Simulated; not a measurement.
# HfNH3 (triplet): from a generated start to a stationary point

Where does this start of HfNH3 (triplet) end when it is relaxed?

Method: UKS PBE0/def2-TZVP; program: unnamed code, Gaussian basis.

## Step 1: The system as given

5 atoms, charge 0, spin multiplicity 3.

Atoms are counted from 1 here; the program's logs count them from 0.

Bond lengths: Hf1–N2 1.931 Å, Hf1–H3 2.416 Å, Hf1–H4 2.416 Å, Hf1–H5 2.416 Å, N2–H3 1.020 Å, N2–H4 1.020 Å, N2–H5 1.020 Å. Angles: N2–Hf1–H3 24.0°, N2–Hf1–H4 24.0°, N2–Hf1–H5 24.0°, H3–Hf1–H4 41.2°, H3–Hf1–H5 41.2°, H4–Hf1–H5 41.2°, Hf1–N2–H3 105.7°, Hf1–N2–H4 105.7°, Hf1–N2–H5 105.7°, H3–N2–H4 112.9°, H3–N2–H5 112.9°, H4–N2–H5 112.9°, Hf1–H3–N2 50.3°, Hf1–H4–N2 50.3°, Hf1–H5–N2 50.3°.

The start was built by rule and, where that kept it together, relaxed with GFN2-xTB. Sticks and bond lists go by distance. No spin-orbit coupling is included. Elements past krypton take def2 core potentials. 

## Step 2: Relaxation

in.yaml reads:

```yaml
crystal:
  periodic: [false, false, false]
  atoms:
    - {symbol: Hf, position_ang: [-0.172486, 0.001288, 0.001327]}
    - {symbol: N, position_ang: [1.758658, -0.013131, -0.013532]}
    - {symbol: H, position_ang: [2.027876, -0.997446, -0.010630]}
    - {symbol: H, position_ang: [2.045396, 0.480225, 0.832490]}
    - {symbol: H, position_ang: [2.032241, 0.471636, -0.868838]}
basis:
  gaussian: {orbitals: def2-TZVP}
magnetization: {spin_polarized: true, initial_magnetization: 2}
hamiltonian: {xc: pbe0}
relax: {f_tol: 0.004, max_steps: 80}
```

Launch:

```console
> dft run in.yaml --threads 1 --pin off --events-out ev --progress --plain --max-ram 2176MiB
```

Standard output, shortened:

```text
Functional definition: PBE0
  name "PBE0"
  cite "Adamo & Barone, J. Chem. Phys. 110, 6158 (1999) doi:10.1063/1.478522"
  cite "Perdew, Burke & Ernzerhof, Phys. Rev. Lett. 77, 3865 (1996) doi:10.1103/PhysRevLett.77.3865"
  parent pbe
[...]
680 factors; their error is unknown
[...]
mean field -2839.46776470 eV, -104.3485156923 hartree, gradient 6.7e-6 eV, S^2 2.013041; 5 other end points of the search recorded, 0 dependent functions left out
[...]
reference -2839.46779387 eV, -104.3485167642 hartree; 12, 10 occupied and 77, 79 virtual orbitals, 680 factors
relax step   1: F+E_penalty+E_count = -2839.46776470 eV  Δ(F+E_penalty+E_count) = +0.000e0 eV  max|allowed force component| = 5.600e0 eV/Å  Δτ_max = 0.0000 Å  (114 SCF iters, accepted)
[...]
relax step   5: F+E_penalty+E_count = -2840.37751107 eV  Δ(F+E_penalty+E_count) = -1.084e-2 eV  max|allowed force component| = 3.019e-2 eV/Å  Δτ_max = 0.0353 Å  (74 SCF iters, accepted)
[...]
relax step   6: F+E_penalty+E_count = -2840.37761323 eV  Δ(F+E_penalty+E_count) = -1.022e-4 eV  max|allowed force component| = 2.521e-3 eV/Å  Δτ_max = 0.0055 Å  (78 SCF iters, accepted)
680 factors; their error is unknown
[...]
mean field -2840.37761323 eV, -104.3819520090 hartree, gradient 7.1e-6 eV, S^2 2.007477; 6 other end points of the search recorded, 0 dependent functions left out
[...]
reference -2840.37764306 eV, -104.3819531052 hartree; 12, 10 occupied and 77, 79 virtual orbitals, 680 factors
Total energy: -2840.37764306 eV, -104.3819531052 hartree
Atom 0 at    -0.563300     0.004207     0.004332 Å, force    -0.000068    -0.000001     0.000004 eV/Å
Atom 1 at     1.783642    -0.013317    -0.013723 Å, force    -0.001129    -0.000002     0.000026 eV/Å
Atom 2 at     2.150066    -0.965257    -0.011744 Å, force     0.000374    -0.002521     0.000008 eV/Å
Atom 3 at     2.166996     0.462625     0.802962 Å, force     0.000419     0.001269     0.002170 eV/Å
Atom 4 at     2.154281     0.454314    -0.841010 Å, force     0.000403     0.001255    -0.002208 eV/Å
Dipole moment:     0.937584    -0.007001    -0.007212 e Å
```

Run time: 79 s. Hardware: 1 thread of Intel Xeon Platinum 8259CL at 2.50GHz, shared host; peak memory 0.25 GiB.

Step by step: (the energy doesn't fall at every step)

```csv
step,energy from step 1 (eV),largest force component (eV/Å)
1,0.0000,5.6005
2,-0.7355,1.6201
3,-0.8989,0.6021
4,-0.8528,1.4748
5,-0.9097,0.0302
6,-0.9098,0.0025
```

Bond lengths before and after, largest changes first:

```csv
bond,before (Å),after (Å),change (Å)
Hf1–N2,1.931,2.347,+0.416
N2–H5,1.020,1.020,-0.000
N2–H4,1.020,1.020,-0.000
N2–H3,1.020,1.020,-0.000
```

Mulliken charges at the end point, from the report:

```csv
atom,value (e)
Hf1,-0.18
N2,-0.61
H3,0.26
H4,0.26
H5,0.26
```

At the end: Bond lengths: Hf1–N2 2.347 Å, N2–H3 1.020 Å, N2–H4 1.020 Å, N2–H5 1.020 Å. Angles: Hf1–N2–H3 111.5°, Hf1–N2–H4 111.5°, Hf1–N2–H5 111.5°, H3–N2–H4 107.4°, H3–N2–H5 107.4°, H4–N2–H5 107.4°.

## Step 3: Results

| quantity | value |
| --- | --- |
| steps | 6 |
| energy gained | 0.910 eV |
| shift from the start (rms) | 0.201 Å |
| total energy | -2840.3776 eV |
| dipole moment | 4.50 D |
| ⟨S²⟩ | 2.007 |

By distance, Hf1–H3, Hf1–H4, Hf1–H5 opened. Hf1–N2 went from 1.931 to 2.347 Å. No vibrations were run, so this is a stationary point, not a proven minimum, and this spin need not be the ground state's.
